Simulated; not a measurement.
# Cu: which structure is lowest, part 4 of 4

2 trial structures of Cu are relaxed, then compared.

DFT PBE, scalar-relativistic, plane waves, PAW.

## 8. The relaxation (candidate B)

input.yaml

```yaml
crystal:
  lattice:
    - [-1.463575175, 1.463575175, 1.4001262387]
    - [1.463575175, -1.463575175, 1.4001262387]
    - [1.463575175, 1.463575175, -1.4001262387]
  atoms:
    - { symbol: Cu, position: [0.0, 0.0, 0.0] }
basis:
  ecutwfc: 420
kpoints:
  mp_grid: { grid: [26, 26, 26] }
hamiltonian:
  xc: pbe
scf:
  occupations: { method: gaussian, width: 0.1 }
output:
  forces: true
  stress: true
  eigenvalues: true
relax:
  adjacent_minimum: "off"
  f_tol: 0.01
  max_steps: 80
  cell: { stress_tol: 0.05 }
```

Output:

```text
Warning: RAYON_NUM_THREADS=1 ignored (pool sized by the plan → 1); use --threads N
Engine: dft, x86_64-unknown-linux-gnu
Pseudopotentials: kind: paw
Pseudopotential: Cu, paw, valence charge 19, recommended cutoff 420 eV (normal), Cu.paw
Functional definition: PBE
  parameter kappa = 0.804
  parameter beta = 0.06672455060314922
  exchange = pbe_x(kappa = kappa, mu = beta*pi^2/3)
  correlation = pbe_c(beta = beta)
Crystal: 1 atoms, lattice volume = 11.997 Å³
Basis set: ecut = 420 eV, 225 PW (Γ), exchange–correlation on 36×36×36 points (8 copies of the dense FFT grid, shifted against one another)
Bands: 14, of which v1, the nominal top of the filled ones, is band 10 counted from 1 (9 counted from 0)
Symmetry: 16 space group operations
Space group: I4/mmm (ITA 139), of the structure as read, at distance tolerance 2.3e-5 Å
k-points: 1330 of 17576
Non-local potential: Cu, projectors of the file, l = 0: 3, l = 1: 2, l = 2: 3, l = 3: 1
PAW form: soft (Blöchl's): semilocal exchange-correlation on the pseudo side does not see the compensation charge
PAW one-centre angular grid: Cu, 590 points (default); XC on 64 Gauss nodes
Initial density: superposition of atomic densities (neutral atoms: chi_scale 0, normalization atom), corrected by the library's trained network
Initial wavefunctions: pseudopotential atomic-orbital guess
Functional: x = pbe(κ = 0.804, μ = 0.2195149727645171), c = pbe(β = 0.06672455060314922)
SCF iter   1: F=—  HF=-6625.138103 eV  |F-HF|=—  |Δ(HF+E_count)|=         —  Δρ=8.80e-4  dr2=2.07e-5  ethr=1.77e-3  ⟨swp⟩=5.4  Hψ=92979  notcnv=0
preconditioner: auto → none  [metal: Δε(μ)=0.003 eV  Ē_g=17.045 eV  σ=0.100 eV  W_gap=0.02  n_scr=0 (ndim 8)  ℏωp=35.6 eV  f_vac=0.000  D(μ)=0.43/eV (n_scr^D=0)]
SCF iter   2: F=—  HF=-6625.138223 eV  |F-HF|=—  |Δ(HF+E_count)|=   1.20e-4  Δρ=3.99e-4  dr2=3.75e-6  ethr=1.09e-7  ⟨swp⟩=3.0  Hψ=45801  notcnv=0
SCF iter   3: F=—  HF=-6625.138235 eV  |F-HF|=—  |Δ(HF+E_count)|=   1.20e-5  Δρ=2.04e-4  dr2=9.06e-7  ethr=1.97e-8  ⟨swp⟩=2.0  Hψ=25338  notcnv=0
iter 4 did not close the SCF: its close was put off for the readings that it lacked (scf_convergence_deferred on its scf_iter line)
SCF iter   4: F=-6625.138239 eV  HF=-6625.138239 eV  |F-HF|=4.07e-9  |Δ(HF+E_count)|=   3.85e-6  Δρ=8.00e-6  dr2=1.68e-9  ethr=4.77e-9  ⟨swp⟩=2.0  Hψ=25413  notcnv=0
iter 5 did not close the SCF: its close was put off for the readings that it lacked (scf_convergence_deferred on its scf_iter line)
SCF iter   5: F=-6625.138239 eV  HF=-6625.138239 eV  |F-HF|=2.91e-11  |Δ(HF+E_count)|=   4.18e-9  Δρ=1.69e-6  dr2=8.09e-11  ethr=8.84e-12  ⟨swp⟩=2.2  Hψ=25759  notcnv=0
SCF iter   6: F=-6625.138239 eV  HF=-6625.138239 eV  |F-HF|=2.73e-12  |Δ(HF+E_count)|=  1.02e-10  Δρ=8.58e-8  dr2=1.69e-13  ethr=1.00e-12  ⟨swp⟩=2.3  Hψ=61186  notcnv=0
SCF 1 converged in 6 iterations: F = -6625.138239 eV  dr2 = 1.69e-13
relax step   1: F+E_penalty+E_count = -6625.13823861 eV  Δ(F+E_penalty+E_count) = +0.000e0 eV  max|allowed force component| = 0.000e0 eV/Å  Δτ_max = 0.0000 Å  P = +0.103 GPa  Ω = 11.997 Å³  (6 SCF iters, dr2 threshold 1.00e-7 eV, accepted)
Crystal: 1 atoms, lattice volume = 12.001 Å³
Initial density: handed on by an earlier stage of this run
Initial wavefunctions: those handed on with the density
iter 1 solved again at ethr=1.08e-8 eV; its pass at ethr=3.10e-3 eV (dr2=2.05e-6 eV) is discarded
SCF iter   1: F=—  HF=-6625.138247 eV  |F-HF|=—  |Δ(HF+E_count)|=         —  Δρ=1.58e-4  dr2=1.84e-6  ethr=1.08e-8  ⟨swp⟩=2.0  Hψ=117658  notcnv=0
preconditioner: auto → none  [metal: Δε(μ)=0.006 eV  Ē_g=17.045 eV  σ=0.100 eV  W_gap=0.03  n_scr=0 (ndim 8)  ℏωp=35.6 eV  f_vac=0.000  D(μ)=0.43/eV (n_scr^D=0)]
iter 2 did not close the SCF: its close was put off for the readings that it lacked (scf_convergence_deferred on its scf_iter line)
SCF iter   2: F=-6625.138245 eV  HF=-6625.138245 eV  |F-HF|=2.62e-8  |Δ(HF+E_count)|=   1.40e-6  Δρ=2.44e-5  dr2=2.84e-8  ethr=9.69e-9  ⟨swp⟩=2.4  Hψ=25850  notcnv=0
iter 3 did not close the SCF: its close was put off for the readings that it lacked (scf_convergence_deferred on its scf_iter line)
SCF iter   3: F=-6625.138245 eV  HF=-6625.138245 eV  |F-HF|=4.68e-9  |Δ(HF+E_count)|=   1.58e-8  Δρ=1.25e-5  dr2=1.10e-8  ethr=1.50e-10  ⟨swp⟩=2.5  Hψ=29411  notcnv=0
iter 4 did not close the SCF: its close was put off for the readings that it lacked (scf_convergence_deferred on its scf_iter line)
SCF iter   4: F=-6625.138245 eV  HF=-6625.138245 eV  |F-HF|=1.12e-10  |Δ(HF+E_count)|=   1.26e-9  Δρ=1.50e-6  dr2=9.30e-11  ethr=5.78e-11  ⟨swp⟩=2.0  Hψ=25427  notcnv=0
iter 5 did not close the SCF: its close was put off for the readings that it lacked (scf_convergence_deferred on its scf_iter line)
SCF iter   5: F=-6625.138245 eV  HF=-6625.138245 eV  |F-HF|=1.82e-12  |Δ(HF+E_count)|=  1.23e-10  Δρ=1.01e-7  dr2=4.98e-13  ethr=1.00e-12  ⟨swp⟩=2.1  Hψ=25455  notcnv=0
SCF iter   6: F=-6625.138245 eV  HF=-6625.138245 eV  |F-HF|=1.82e-12  |Δ(HF+E_count)|=  1.82e-12  Δρ=8.58e-9  dr2=1.97e-15  ethr=1.00e-12  ⟨swp⟩=1.0  Hψ=42576  notcnv=0
SCF 2 converged in 6 iterations: F = -6625.138245 eV  dr2 = 1.97e-15
relax step   2: F+E_penalty+E_count = -6625.13824529 eV  Δ(F+E_penalty+E_count) = -6.684e-6 eV  max|allowed force component| = 0.000e0 eV/Å  Δτ_max = 0.0000 Å  P = +0.053 GPa  Ω = 12.001 Å³  energy of the carried Pulay correction = -3.794e-6 eV  (6 SCF iters, dr2 threshold 7.21e-8 eV, accepted)
Crystal: 1 atoms, lattice volume = 12.029 Å³
iter 1 solved again at ethr=5.69e-7 eV; its pass at ethr=3.10e-3 eV (dr2=1.08e-4 eV) is discarded
SCF iter   1: F=—  HF=-6625.138398 eV  |F-HF|=—  |Δ(HF+E_count)|=         —  Δρ=1.54e-3  dr2=1.27e-4  ethr=5.69e-7  ⟨swp⟩=2.3  Hψ=136743  notcnv=0
preconditioner: auto → none  [metal: Δε(μ)=0.001 eV  Ē_g=17.019 eV  σ=0.100 eV  W_gap=0.01  n_scr=0 (ndim 8)  ℏωp=35.5 eV  f_vac=0.000  D(μ)=0.42/eV (n_scr^D=0)]
SCF iter   2: F=—  HF=-6625.138374 eV  |F-HF|=—  |Δ(HF+E_count)|=   2.41e-5  Δρ=5.39e-4  dr2=1.13e-5  ethr=5.69e-7  ⟨swp⟩=1.8  Hψ=24810  notcnv=0
SCF iter   3: F=—  HF=-6625.138370 eV  |F-HF|=—  |Δ(HF+E_count)|=   3.27e-6  Δρ=1.70e-4  dr2=1.74e-6  ethr=5.96e-8  ⟨swp⟩=2.4  Hψ=25719  notcnv=0
iter 4 did not close the SCF: its close was put off for the readings that it lacked (scf_convergence_deferred on its scf_iter line)
SCF iter   4: F=-6625.138370 eV  HF=-6625.138370 eV  |F-HF|=1.37e-8  |Δ(HF+E_count)|=   4.53e-8  Δρ=2.25e-5  dr2=2.49e-8  ethr=9.15e-9  ⟨swp⟩=2.7  Hψ=26322  notcnv=0
iter 5 did not close the SCF: its close was put off for the readings that it lacked (scf_convergence_deferred on its scf_iter line)
SCF iter   5: F=-6625.138370 eV  HF=-6625.138370 eV  |F-HF|=2.64e-11  |Δ(HF+E_count)|=   1.72e-8  Δρ=1.21e-6  dr2=4.32e-11  ethr=1.31e-10  ⟨swp⟩=2.5  Hψ=25484  notcnv=0
SCF iter   6: F=-6625.138370 eV  HF=-6625.138370 eV  |F-HF|=0.00e0  |Δ(HF+E_count)|=  4.55e-11  Δρ=1.39e-7  dr2=5.96e-13  ethr=1.00e-12  ⟨swp⟩=1.7  Hψ=55182  notcnv=0
SCF 3 converged in 6 iterations: F = -6625.138370 eV  dr2 = 5.96e-13
relax step   3: F+E_penalty+E_count = -6625.13837043 eV  Δ(F+E_penalty+E_count) = -1.251e-4 eV  max|allowed force component| = 0.000e0 eV/Å  Δτ_max = 0.0000 Å  P = -0.204 GPa  Ω = 12.029 Å³  energy of the carried Pulay correction = -3.156e-5 eV  (6 SCF iters, dr2 threshold 3.57e-8 eV, accepted)
Crystal: 1 atoms, lattice volume = 12.025 Å³
iter 1 solved again at ethr=2.05e-7 eV; its pass at ethr=3.10e-3 eV (dr2=3.90e-5 eV) is discarded
SCF iter   1: F=—  HF=-6625.138363 eV  |F-HF|=—  |Δ(HF+E_count)|=         —  Δρ=9.58e-4  dr2=3.29e-5  ethr=2.05e-7  ⟨swp⟩=2.4  Hψ=139975  notcnv=0
preconditioner: auto → none  [metal: Δε(μ)=0.003 eV  Ē_g=17.007 eV  σ=0.100 eV  W_gap=0.01  n_scr=0 (ndim 8)  ℏωp=35.5 eV  f_vac=0.000  D(μ)=0.43/eV (n_scr^D=0)]
SCF iter   2: F=—  HF=-6625.138356 eV  |F-HF|=—  |Δ(HF+E_count)|=   7.73e-6  Δρ=4.25e-4  dr2=6.54e-6  ethr=1.73e-7  ⟨swp⟩=1.0  Hψ=18620  notcnv=0
SCF iter   3: F=—  HF=-6625.138355 eV  |F-HF|=—  |Δ(HF+E_count)|=   1.75e-7  Δρ=4.92e-5  dr2=1.46e-7  ethr=3.44e-8  ⟨swp⟩=2.3  Hψ=26138  notcnv=0
iter 4 did not close the SCF: its close was put off for the readings that it lacked (scf_convergence_deferred on its scf_iter line)
SCF iter   4: F=-6625.138355 eV  HF=-6625.138355 eV  |F-HF|=8.56e-9  |Δ(HF+E_count)|=   1.59e-9  Δρ=1.67e-5  dr2=1.44e-8  ethr=7.66e-10  ⟨swp⟩=2.5  Hψ=28721  notcnv=0
iter 5 did not close the SCF: its close was put off for the readings that it lacked (scf_convergence_deferred on its scf_iter line)
SCF iter   5: F=-6625.138355 eV  HF=-6625.138355 eV  |F-HF|=9.91e-11  |Δ(HF+E_count)|=   1.13e-9  Δρ=2.80e-6  dr2=3.78e-10  ethr=7.56e-11  ⟨swp⟩=2.3  Hψ=26121  notcnv=0
SCF iter   6: F=-6625.138355 eV  HF=-6625.138355 eV  |F-HF|=1.82e-12  |Δ(HF+E_count)|=  1.42e-10  Δρ=3.52e-7  dr2=6.27e-12  ethr=1.99e-12  ⟨swp⟩=1.8  Hψ=54981  notcnv=0
SCF 4 converged in 6 iterations: F = -6625.138355 eV  dr2 = 6.27e-12
relax step   4: F+E_penalty+E_count = -6625.13835543 eV  Δ(F+E_penalty+E_count) = +1.500e-5 eV  max|allowed force component| = 0.000e0 eV/Å  Δτ_max = 0.0000 Å  P = -0.103 GPa  Ω = 12.025 Å³  energy of the carried Pulay correction = -3.333e-5 eV  (6 SCF iters, dr2 threshold 1.00e-7 eV, rejected (line search))
Crystal: 1 atoms, lattice volume = 12.012 Å³
iter 1 solved again at ethr=2.33e-7 eV; its pass at ethr=3.10e-3 eV (dr2=4.43e-5 eV) is discarded
SCF iter   1: F=—  HF=-6625.138420 eV  |F-HF|=—  |Δ(HF+E_count)|=         —  Δρ=7.81e-4  dr2=3.03e-5  ethr=2.33e-7  ⟨swp⟩=2.7  Hψ=135108  notcnv=0
preconditioner: auto → none  [metal: Δε(μ)=0.001 eV  Ē_g=17.023 eV  σ=0.100 eV  W_gap=0.00  n_scr=0 (ndim 8)  ℏωp=35.5 eV  f_vac=0.000  D(μ)=0.43/eV (n_scr^D=0)]
SCF iter   2: F=—  HF=-6625.138416 eV  |F-HF|=—  |Δ(HF+E_count)|=   4.24e-6  Δρ=2.92e-4  dr2=3.21e-6  ethr=1.60e-7  ⟨swp⟩=1.0  Hψ=18818  notcnv=0
SCF iter   3: F=—  HF=-6625.138412 eV  |F-HF|=—  |Δ(HF+E_count)|=   4.06e-6  Δρ=7.63e-5  dr2=3.54e-7  ethr=1.69e-8  ⟨swp⟩=2.3  Hψ=26393  notcnv=0
SCF iter   4: F=—  HF=-6625.138411 eV  |F-HF|=—  |Δ(HF+E_count)|=   6.00e-7  Δρ=1.26e-5  dr2=7.68e-9  ethr=1.86e-9  ⟨swp⟩=2.4  Hψ=26257  notcnv=0
SCF iter   5: F=—  HF=-6625.138411 eV  |F-HF|=—  |Δ(HF+E_count)|=   4.33e-9  Δρ=1.01e-6  dr2=5.54e-11  ethr=4.04e-11  ⟨swp⟩=2.5  Hψ=25954  notcnv=0
SCF iter   6: F=-6625.138411 eV  HF=-6625.138411 eV  |F-HF|=0.00e0  |Δ(HF+E_count)|=  1.82e-12  Δρ=9.92e-8  dr2=3.42e-13  ethr=1.00e-12  ⟨swp⟩=5.3  Hψ=75758  notcnv=0
SCF 5 converged in 6 iterations: F = -6625.138411 eV  dr2 = 3.42e-13
relax step   5: F+E_penalty+E_count = -6625.13841115 eV  Δ(F+E_penalty+E_count) = -4.072e-5 eV  max|allowed force component| = 0.000e0 eV/Å  Δτ_max = 0.0000 Å  P = +0.006 GPa  Ω = 12.012 Å³  energy of the carried Pulay correction = -1.986e-5 eV  (6 SCF iters, accepted)
iter 1 solved again at ethr=8.39e-9 eV; its pass at ethr=3.10e-3 eV (dr2=1.59e-6 eV) is discarded
SCF iter   1: F=—  HF=-6625.138413 eV  |F-HF|=—  |Δ(HF+E_count)|=         —  Δρ=1.27e-4  dr2=5.83e-7  ethr=8.39e-9  ⟨swp⟩=3.0  Hψ=131174  notcnv=0
preconditioner: auto → none  [metal: Δε(μ)=0.002 eV  Ē_g=17.027 eV  σ=0.100 eV  W_gap=0.01  n_scr=0 (ndim 8)  ℏωp=35.5 eV  f_vac=0.000  D(μ)=0.43/eV (n_scr^D=0)]
SCF iter   2: F=—  HF=-6625.138412 eV  |F-HF|=—  |Δ(HF+E_count)|=   1.01e-6  Δρ=5.66e-5  dr2=1.17e-7  ethr=3.07e-9  ⟨swp⟩=1.0  Hψ=18620  notcnv=0
SCF iter   3: F=—  HF=-6625.138412 eV  |F-HF|=—  |Δ(HF+E_count)|=   4.51e-9  Δρ=3.24e-6  dr2=5.06e-10  ethr=6.17e-10  ⟨swp⟩=2.3  Hψ=26097  notcnv=0
SCF iter   4: F=—  HF=-6625.138412 eV  |F-HF|=—  |Δ(HF+E_count)|=  4.79e-10  Δρ=1.68e-6  dr2=1.79e-10  ethr=2.66e-12  ⟨swp⟩=2.0  Hψ=29070  notcnv=0
iter 5 did not close the SCF: its close was put off for the readings that it lacked (scf_convergence_deferred on its scf_iter line)
SCF iter   5: F=-6625.138412 eV  HF=-6625.138412 eV  |F-HF|=0.00e0  |Δ(HF+E_count)|=  5.09e-11  Δρ=1.45e-7  dr2=1.02e-12  ethr=1.00e-12  ⟨swp⟩=2.2  Hψ=25782  notcnv=0
SCF iter   6: F=-6625.138412 eV  HF=-6625.138412 eV  |F-HF|=1.82e-12  |Δ(HF+E_count)|=    0.00e0  Δρ=2.94e-8  dr2=2.44e-14  ethr=1.00e-12  ⟨swp⟩=3.6  Hψ=69753  notcnv=0
SCF 6 converged in 6 iterations: F = -6625.138412 eV  dr2 = 2.44e-14
relax step   6: F+E_penalty+E_count = -6625.13841217 eV  Δ(F+E_penalty+E_count) = -1.015e-6 eV  max|allowed force component| = 0.000e0 eV/Å  Δτ_max = 0.0000 Å  P = +0.014 GPa  Ω = 12.012 Å³  energy of the carried Pulay correction = -2.052e-5 eV  (6 SCF iters, accepted)
Initial wavefunctions: pseudopotential atomic-orbital guess (no wavefunctions were taken with the density)
iter 1 solved again at ethr=4.72e-10 eV; its pass at ethr=3.10e-3 eV (dr2=8.96e-8 eV) is discarded
SCF iter   1: F=—  HF=-6625.138424 eV  |F-HF|=—  |Δ(HF+E_count)|=         —  Δρ=3.94e-5  dr2=2.65e-8  ethr=4.72e-10  ⟨swp⟩=4.3  Hψ=159494  notcnv=0
SCF iter   2: F=—  HF=-6625.138423 eV  |F-HF|=—  |Δ(HF+E_count)|=   8.26e-7  Δρ=1.93e-5  dr2=6.09e-9  ethr=1.39e-10  ⟨swp⟩=1.9  Hψ=21219  notcnv=0
SCF iter   3: F=—  HF=-6625.138423 eV  |F-HF|=—  |Δ(HF+E_count)|=   2.20e-8  Δρ=1.44e-6  dr2=1.04e-10  ethr=3.20e-11  ⟨swp⟩=2.0  Hψ=25786  notcnv=0
SCF iter   4: F=—  HF=-6625.138423 eV  |F-HF|=—  |Δ(HF+E_count)|=  7.19e-11  Δρ=6.59e-7  dr2=2.41e-11  ethr=1.00e-12  ⟨swp⟩=2.3  Hψ=26769  notcnv=0
iter 5 did not close the SCF: its close was put off for the readings that it lacked (scf_convergence_deferred on its scf_iter line)
SCF iter   5: F=-6625.138423 eV  HF=-6625.138423 eV  |F-HF|=1.82e-12  |Δ(HF+E_count)|=  2.73e-12  Δρ=3.70e-8  dr2=9.66e-14  ethr=1.00e-12  ⟨swp⟩=1.0  Hψ=18620  notcnv=0
SCF iter   6: F=-6625.138423 eV  HF=-6625.138423 eV  |F-HF|=9.09e-13  |Δ(HF+E_count)|=  2.73e-12  Δρ=2.39e-9  dr2=3.05e-16  ethr=1.00e-12  ⟨swp⟩=3.0  Hψ=66935  notcnv=0
SCF 7 converged in 6 iterations: F = -6625.138423 eV  dr2 = 3.05e-16
relax step   7: F+E_penalty+E_count = -6625.13842282 eV  Δ(F+E_penalty+E_count) = -1.065e-5 eV  max|allowed force component| = 0.000e0 eV/Å  Δτ_max = 0.0000 Å  P = +0.012 GPa  Ω = 12.012 Å³  stress off target by 2.35e-2 GPa  SCF on the basis re-selected at this cell (its energy is not comparable with the rows above)  (6 SCF iters)
basis re-selected at this cell: Δ(F+E_penalty+E_count) = -1.065e-5 eV, ΔP = -0.002 GPa vs the last step (what re-selecting the basis moved, of the pressure what is left beyond the Pulay correction that the steps carried, after the strain that the cell walked since its last selection, with what the two solves' SCF thresholds leave and, on support functions, any second-order correction that the steps lacked; it is no measure of the basis error at this ecutwfc). This SCF's stress stands 2.35e-2 GPa from its target on what of the cell is left free (relax.cell.stress_tol is 5.00e-2 GPa) and its largest allowed force component is 0.00e0 eV/Å (relax.f_tol is 1.00e-2 eV/Å): within both
SCF converged after 6 iterations
Free energy (F): -6625.138423 eV
Harris-Foulkes:  -6625.138423 eV  (|F-HF|=9.09e-13)
Internal energy: -6625.136290 eV  (E = F + TS)
E sigma→0 (E₀):  -6625.137356 eV
Entropy (-TS):   -0.002133 eV (-2.133 meV/atom)
Fermi energy:    16.415668 eV
--- Per-component energies (eV) ---
  E_band       = -365.365675
  E_kinetic    = 299.763191
  E_local      = -4082.050397  (includes V_loc(G=0)·N_el)
  E_nonlocal   = 390.104279
  E_hartree    = 1797.265975
  E_xc         = -89.429414
  E_vxc        = -115.398154  (∫ρ·V_xc dr)
  E_paw        = -1663.135904  (= ΣΔE_a)
  E_vpaw       = -452.316880  (= ΣTr[D̂ρ^β])
  E_aug_tail   = 0.000338  (compensation charges beyond the density's cutoff)
  E_ewald      = -3277.654357
  E_smearing   = -0.002133  (= −TS)
  E_closure    = 0.000000  (closes the sum)
  Σ components = -6625.138423   (vs F -6625.138423, Δ=0.00e0)
--- Forces (eV/Å), atoms counted from 1 ---
  atom   1  Cu     0.00000000     0.00000000     0.00000000
  max |Σ_I F_I| component: 8.01e-32 eV/Å
--- Stress (GPa, compression-positive) ---
        0.005924      -0.000000      -0.000000
       -0.000000       0.005924      -0.000000
        0.000000      -0.000000       0.023522
  P = ⅓ Tr σ = 0.0118 GPa (0.118 kbar)
--- Band table (eV; the first three rows and the last of 1330) ---
  k-point 0: bands = ["-96.1309", "-53.4492", "-53.4427", "-53.4427", "7.1307", "13.2019", "13.4898", "13.4898", "14.1996", "14.5059", "40.4109", "40.4109", "42.4999", "44.0863"]
  k-point 1: bands = ["-96.1308", "-53.4497", "-53.4443", "-53.4427", "7.1845", "13.2037", "13.4814", "13.5100", "14.1890", "14.5039", "39.4864", "40.4381", "42.3348", "43.4182"]
  k-point 2: bands = ["-96.1302", "-53.4511", "-53.4488", "-53.4425", "7.3451", "13.2081", "13.4564", "13.5699", "14.1596", "14.4981", "37.6802", "40.4621", "41.9327", "42.5102"]
  k-point 1329: bands = ["-96.1063", "-53.5261", "-53.5261", "-53.5177", "11.8455", "11.9066", "14.9068", "14.9068", "14.9803", "23.6007", "23.6007", "26.3711", "29.1899", "29.7661"]
--- Relaxed structure (6 steps of the walk, 5 accepted, 1 SCFs on fresh bases) ---
  F+E_penalty+E_count = -6625.13842282 eV   max|allowed force component| = 0.000e0 eV/Å   (the final SCF, on the basis selected at the relaxed cell)
  cell:  # Å, volume = 12.0121 Å³
    - [-1.4782651644523614, 1.4782651644523614, 1.374210396318401]
    - [1.4782651644523614, -1.4782651644523614, 1.374210396318401]
    - [1.4782651644523614, 1.4782651644523614, -1.374210396318401]
  atoms:
    - { symbol: Cu, position: [0.0, 0.0, 0.0] }
```

Run time: 86 s. Hardware: 1 thread of an x86-64 CPU, shared host; peak memory 0.58 GiB.

The steps of the relaxation:

| step | energy from step 1 (eV/cell) | largest force component (eV/Å) | pressure (GPa) | volume (Å³) |
| --- | --- | --- | --- | --- |
| 1 | 0.0000 | 0.0000 | 0.10 | 12.00 |
| 2 | 0.0000 | 0.0000 | 0.05 | 12.00 |
| 3 | -0.0001 | 0.0000 | -0.20 | 12.03 |
| 4 | -0.0001 | 0.0000 | -0.10 | 12.03 |
| 5 | -0.0002 | 0.0000 | 0.01 | 12.01 |
| 6 | -0.0002 | 0.0000 | 0.01 | 12.01 |
| 7 | -0.0002 | 0.0000 | 0.01 | 12.01 |

Step 1 is the start. Step 7 repeats the geometry before it on a plane-wave basis chosen anew for that cell, so its energy need not be comparable with the rows above.

Lengths and angles in the start's conventional setting:

|  | before | after | change |
| --- | --- | --- | --- |
| a (Å) | 2.927 | 2.957 | +1.0 % |
| b (Å) | 2.927 | 2.957 | +1.0 % |
| c (Å) | 2.800 | 2.748 | -1.9 % |
| volume (Å³/atom) | 12.00 | 12.01 | +0.1 % |
| shortest distance (Å) | 2.499 | 2.502 | +0.1 % |
| space group (0.01 Å) | I4/mmm | I4/mmm | same |

The run keeps the 16 symmetry operations of the start, so it could not have lowered the symmetry.

## 9. Results

The summary covers parts 1 to 4.

Rows marked E are candidates relaxed earlier by the same steps.

| candidate | start | space group at the end | atoms | volume (Å³/atom) | energy above the lowest (meV/atom) | gap on the mesh (eV) |
| --- | --- | --- | --- | --- | --- | --- |
| E1 | structure listed in a database for this formula (Fm-3m, No. 225) | Fm-3m | 1 | 11.96 | 0.0 | 0.00 |
| E2 | structure listed in a database for this formula (P6_3/mmc, No. 194) | P6_3/mmc | 4 | 11.96 | 5.3 | 0.00 |
| A | structure listed in a database for this formula (P6_3/mmc, No. 194) | P6_3/mmc | 2 | 11.97 | 8.9 | 0.00 |
| B | structure listed in a database for this formula (I4/mmm, No. 139) | I4/mmm | 1 | 12.01 | 37.6 | 0.00 |

The lowest is E1, in Fm-3m; E2 follows 5 meV/atom higher. The ranking holds among these candidates alone.
